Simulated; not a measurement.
# Ionisation of Ce: one atom, several choices of functional

How much does the choice of functional matter for taking an electron from Ce? Both Ce ([Xe] 4f1 5d1 6s2) and Ce⁺ ([Xe] 4f1 5d2) are run for each choice.

Method: Dirac Kohn-Sham, spin-unpolarised, spherical densities, point nucleus; open shells fill j = l - 1/2 first. Code: a radial shooting solver on a logarithmic mesh, Libxc functionals.

**1. The system**

```
element       : cerium (Z = 58)
charge        : 0
electrons     : 58
configuration : [Xe] 4f1 5d1 6s2
ion           : Ce⁺, [Xe] 4f1 5d2
choices       : BP86; LDA (Slater exchange, Perdew-Wang correlation); RPBE; B86b exchange with PBE correlation; exchange-only B88; LDA (Slater exchange, Perdew-Zunger correlation)
```

**2. BP86: Ce**

The run's settings:

```text
Z 58
configuration [Xe] 4f1 5d1 6s2
relativity Dirac
functional b88,p86
spin unpolarised
j_filling energy
nucleus point
c 137.035999084
```

**3. BP86: Ce⁺**

Changes since step 2:

```diff
@@ -1,3 +1,3 @@
 Z 58
-configuration [Xe] 4f1 5d1 6s2
+configuration [Xe] 4f1 5d2
 relativity Dirac
```

**4. LDA (Slater exchange, Perdew-Wang correlation): Ce**

The run's settings:

```text
Z 58
configuration [Xe] 4f1 5d1 6s2
relativity Dirac
functional lda,pw
spin unpolarised
j_filling energy
nucleus point
c 137.035999084
```

**5. LDA (Slater exchange, Perdew-Wang correlation): Ce⁺**

Changes since step 4:

```diff
@@ -1,3 +1,3 @@
 Z 58
-configuration [Xe] 4f1 5d1 6s2
+configuration [Xe] 4f1 5d2
 relativity Dirac
```

**6. RPBE: Ce**

The run's settings:

```text
Z 58
configuration [Xe] 4f1 5d1 6s2
relativity Dirac
functional rpbe,pbe
spin unpolarised
j_filling energy
nucleus point
c 137.035999084
```

**7. RPBE: Ce⁺**

Changes since step 6:

```diff
@@ -1,3 +1,3 @@
 Z 58
-configuration [Xe] 4f1 5d1 6s2
+configuration [Xe] 4f1 5d2
 relativity Dirac
```

**8. B86b exchange with PBE correlation: Ce**

The run's settings:

```text
Z 58
configuration [Xe] 4f1 5d1 6s2
relativity Dirac
functional b86_mgc,pbe
spin unpolarised
j_filling energy
nucleus point
c 137.035999084
```

**9. B86b exchange with PBE correlation: Ce⁺**

Changes since step 8:

```diff
@@ -1,3 +1,3 @@
 Z 58
-configuration [Xe] 4f1 5d1 6s2
+configuration [Xe] 4f1 5d2
 relativity Dirac
```

**10. exchange-only B88: Ce**

The run's settings:

```text
Z 58
configuration [Xe] 4f1 5d1 6s2
relativity Dirac
functional b88,
spin unpolarised
j_filling energy
nucleus point
c 137.035999084
```

**11. exchange-only B88: Ce⁺**

Changes since step 10:

```diff
@@ -1,3 +1,3 @@
 Z 58
-configuration [Xe] 4f1 5d1 6s2
+configuration [Xe] 4f1 5d2
 relativity Dirac
```

**12. LDA (Slater exchange, Perdew-Zunger correlation): Ce**

The run's settings:

```text
Z 58
configuration [Xe] 4f1 5d1 6s2
relativity Dirac
functional lda,pz
spin unpolarised
j_filling energy
nucleus point
c 137.035999084
```

**13. LDA (Slater exchange, Perdew-Zunger correlation): Ce⁺**

Changes since step 12:

```diff
@@ -1,3 +1,3 @@
 Z 58
-configuration [Xe] 4f1 5d1 6s2
+configuration [Xe] 4f1 5d2
 relativity Dirac
```

**Question.** What will these runs give? Wanted: for each run, functional; E(Ce); Δ-SCF; −ε(HOMO); <r> HOMO; error.

**Answer**, as computed:

```
                                      functional  E(Ce) (hartree)  Δ-SCF (eV)  −ε(HOMO) (eV)  <r> HOMO (bohr)  error (eV)
                                            BP86       -8866.5903       6.321          3.260            2.920       +0.78
  LDA (Slater exchange, Perdew-Wang correlation)       -8858.6175       6.380          3.267            2.914       +0.84
                                            RPBE       -8865.5685       5.980          3.111            2.918       +0.44
              B86b exchange with PBE correlation       -8866.0644       6.141          3.158            2.919       +0.60
                               exchange-only B88       -8862.9890       5.815          2.376            2.997       +0.28
LDA (Slater exchange, Perdew-Zunger correlation)       -8858.6191       6.386          3.270            2.915       +0.85
```

**Reading.** The NIST Atomic Spectra Database lists 5.539 eV (measured). The smallest miss is that of exchange-only B88 (+0.28 eV), the largest that of LDA (Slater exchange, Perdew-Zunger correlation) (+0.85 eV). The ionisation energies span 0.57 eV, the total energies of Ce 217 eV: most of the change in the total cancels in the difference. Spin polarisation and multiplet splitting are left out, so open shells lie too high by an amount that depends on their filling.

**Sources of the measured values.**

NIST Atomic Spectra Database reports: ionisation energy of Ce 5.5386 eV.

Timing: 12 timed runs behind this took 0.15 to 0.24 s of wall time each (median 0.18 s), on one thread (processor not recorded).
